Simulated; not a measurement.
**Molecular dynamics of Cs₂HgBiBr₆**

Input:

```yaml
crystal:
  lattice:
    - [11.750824, 0.0, 0.0]
    - [0.0, 11.750824, 0.0]
    - [0.0, 0.0, 11.750824]
  atoms:
    - { symbol: Cs, position: [0.71952728, 0.71557201, 0.7652567] }
    - { symbol: Cs, position: [0.26033355, 0.26395295, 0.26864336] }
    - { symbol: Hg, position: [0.43698722, 0.5596131, 0.54836159] }
    - { symbol: Bi, position: [0.02458984, -0.01326696, 0.00623225] }
    - { symbol: Br, position: [0.1631808, 0.52051567, 0.49559014] }
    - { symbol: Br, position: [0.46815399, 0.47860059, 0.2630015] }
    - { symbol: Br, position: [0.69186979, 0.465013, 0.50550983] }
    - { symbol: Br, position: [0.49277139, 0.24422498, 0.46299292] }
    - { symbol: Br, position: [0.4924303, 0.7683101, 0.44045218] }
    - { symbol: Br, position: [0.52439634, 0.45583573, 0.77750016] }
    - { symbol: Cs, position: [0.21468586, 0.26460271, 0.80714576] }
    - { symbol: Cs, position: [0.71679799, 0.76393586, 0.24431528] }
    - { symbol: Hg, position: [0.00924045, -0.00954493, 0.49770112] }
    - { symbol: Bi, position: [0.51780551, 0.48575161, 0.02305143] }
    - { symbol: Br, position: [0.78669678, -0.0154935, 0.53880032] }
    - { symbol: Br, position: [0.01866952, -0.02596002, 0.25739492] }
    - { symbol: Br, position: [0.25400056, 0.00197607, 0.50732406] }
    - { symbol: Br, position: [-0.02287833, 0.73888224, 0.51171284] }
    - { symbol: Br, position: [0.03209988, 0.23208368, 0.5213837] }
    - { symbol: Br, position: [-0.0204114, 0.02841875, 0.77793373] }
    - { symbol: Cs, position: [0.22688145, 0.75023926, 0.20727806] }
    - { symbol: Cs, position: [0.70541511, 0.20857687, 0.73902352] }
    - { symbol: Hg, position: [0.05424891, 0.53894477, 0.01589139] }
    - { symbol: Bi, position: [0.54181868, -0.00331048, 0.48307965] }
    - { symbol: Br, position: [0.76023017, 0.51905971, 0.04622585] }
    - { symbol: Br, position: [-0.02952715, 0.43181727, 0.73784068] }
    - { symbol: Br, position: [0.26491504, 0.44079188, 0.0400113] }
    - { symbol: Br, position: [0.00199707, 0.20630686, 0.06442158] }
    - { symbol: Br, position: [-0.02249821, 0.75229123, -0.03805677] }
    - { symbol: Br, position: [-0.07137891, 0.4465125, 0.2729023] }
    - { symbol: Cs, position: [0.75648543, 0.23744891, 0.2605724] }
    - { symbol: Cs, position: [0.23184551, 0.79981338, 0.73398118] }
    - { symbol: Hg, position: [0.53952764, 0.02288625, -0.04480956] }
    - { symbol: Bi, position: [-0.06251508, 0.49586032, 0.52286855] }
    - { symbol: Br, position: [0.27501868, 0.01693035, 0.01852536] }
    - { symbol: Br, position: [0.49461294, -0.07876877, 0.69396606] }
    - { symbol: Br, position: [0.77855105, -0.00974415, 0.06714036] }
    - { symbol: Br, position: [0.455705, 0.73683094, 0.02028927] }
    - { symbol: Br, position: [0.54633023, 0.25334471, 0.06583343] }
    - { symbol: Br, position: [0.47229207, -0.00074894, 0.25728061] }
basis:
  ecutwfc: 420.0
kpoints:
  mp_grid: { grid: [1, 1, 1] }
hamiltonian:
  xc: pbe
scf:
  occupations: { method: fermi_dirac, width: 0.05 }
  lower_state_search: "off"
md:
  timestep: 4.5
  n_steps: 210
  ensemble: nvt_langevin
  temperature: 1120.0
  initial_velocities: maxwell_boltzmann
  seed: 658069
  friction: 0.05
```

Run as:

```bash
$ dft run input.yaml --threads 4 --pin off --max-ram 10240MiB --backend cpu --events-out ev --progress --plain --runs-dir out
```

It goes on from the last frame of an earlier run, with new velocities.

Output, in part (step lines):

```
md step     0: t =     0.00 fs  T =  1092.0 K  F+E_penalty+E_count = -217041.16332760 eV  E_kin = 5.646077 eV  (19 SCF iters)
md step     1: t =     4.50 fs  T =   926.4 K  F+E_penalty+E_count = -217041.10201458 eV  E_kin = 4.789805 eV  (16 SCF iters)
md step     2: t =     9.00 fs  T =  1026.1 K  F+E_penalty+E_count = -217041.04182954 eV  E_kin = 5.305469 eV  (17 SCF iters)
md step     3: t =    13.50 fs  T =  1173.6 K  F+E_penalty+E_count = -217040.99623677 eV  E_kin = 6.068239 eV  (16 SCF iters)
md step     4: t =    18.00 fs  T =  1183.8 K  F+E_penalty+E_count = -217040.95398135 eV  E_kin = 6.120554 eV  (16 SCF iters)
md step     5: t =    22.50 fs  T =  1195.9 K  F+E_penalty+E_count = -217040.94823330 eV  E_kin = 6.183052 eV  (12 SCF iters)
md step     6: t =    27.00 fs  T =  1012.0 K  F+E_penalty+E_count = -217040.97830022 eV  E_kin = 5.232330 eV  (13 SCF iters)
md step     7: t =    31.50 fs  T =   990.3 K  F+E_penalty+E_count = -217040.99174536 eV  E_kin = 5.120320 eV  (12 SCF iters)
[... lines left out ...]
```

The steps, from the saved trajectory:

| time (fs) | T (K) | potential energy less start (eV) |
| --- | --- | --- |
| 0.0 | 1092 | 0.000 |
| 31.5 | 990 | 0.172 |
| 63.0 | 1192 | -0.192 |
| 94.5 | 1047 | -0.276 |
| 126.0 | 1019 | 0.300 |
| 157.5 | 972 | 0.391 |
| 189.0 | 1021 | -0.069 |
| 220.5 | 1273 | 0.288 |
| 252.0 | 1134 | 0.867 |
| 283.5 | 1023 | 1.329 |
| 315.0 | 1373 | 0.581 |
| 346.5 | 1180 | 0.437 |
| 378.0 | 1172 | 0.387 |
| 409.5 | 1266 | 0.691 |
| 441.0 | 1133 | 1.002 |
| 472.5 | 1081 | 0.821 |
| 504.0 | 1060 | 0.564 |
| 535.5 | 1133 | 0.812 |
| 567.0 | 1306 | 0.561 |
| 598.5 | 1313 | 0.473 |
| 630.0 | 1105 | 0.316 |
| 661.5 | 1074 | 0.618 |
| 693.0 | 1071 | 0.506 |
| 724.5 | 800 | 0.543 |
| 756.0 | 880 | 0.522 |
| 787.5 | 1088 | 0.274 |
| 819.0 | 826 | 0.435 |
| 850.5 | 1093 | 0.560 |
| 882.0 | 1370 | 0.437 |
| 913.5 | 1089 | 0.994 |
| 945.0 | 970 | 1.449 |

The run went to its last step. A run of 0.94 ps of so small a system gives no equilibrium averages. Limits of this set-up: coarse k mesh.

Mean squared displacements from the first frame to the last, about the centre of mass: Cs 0.42 Å², Hg 0.15 Å², Bi 0.45 Å², Br 0.63 Å².

Last frame:

```xyz
40
Lattice="11.7508 0.0000 0.0000 0.0000 11.7508 0.0000 0.0000 0.0000 11.7508" Properties=species:S:1:pos:R:3
Cs 8.448 8.218 9.180
Cs 2.691 2.809 2.938
Hg 5.346 6.480 6.392
Bi -0.285 -0.290 0.156
Br 2.367 5.998 5.294
Br 5.900 4.267 2.637
Br 8.556 4.243 5.405
Br 5.431 2.454 5.951
Br 5.805 8.883 4.541
Br 6.057 6.107 9.383
Cs 2.612 3.233 9.316
Cs 9.229 8.619 2.948
Hg -0.107 -0.565 5.977
Bi 5.788 6.018 0.554
Br 9.306 0.199 6.184
Br 0.744 -0.975 3.291
Br 2.305 -0.519 6.261
Br -0.698 8.878 7.113
Br 0.482 2.864 6.187
Br 0.189 0.889 9.374
Cs 2.482 7.888 2.197
Cs 7.987 3.091 8.539
Hg 0.214 6.253 0.280
Bi 6.365 -0.149 4.584
Br 8.746 6.104 0.309
Br -1.243 5.356 8.851
Br 3.191 4.793 0.463
Br 0.012 2.797 0.719
Br -0.305 9.016 -0.811
Br -1.021 5.844 3.299
Cs 9.205 2.170 3.165
Cs 2.869 8.641 8.589
Hg 6.070 0.414 -0.855
Bi -0.585 5.595 6.268
Br 2.730 -0.241 0.089
Br 6.354 -0.507 8.435
Br 8.623 -0.310 0.730
Br 5.566 9.148 0.278
Br 6.626 2.714 -0.172
Br 4.927 0.258 2.560
```

Run time: 29 min on 4 threads of Intel(R) Xeon(R) Platinum 8488C (Sapphire Rapids), on a shared host, peak memory 1.8 GiB.
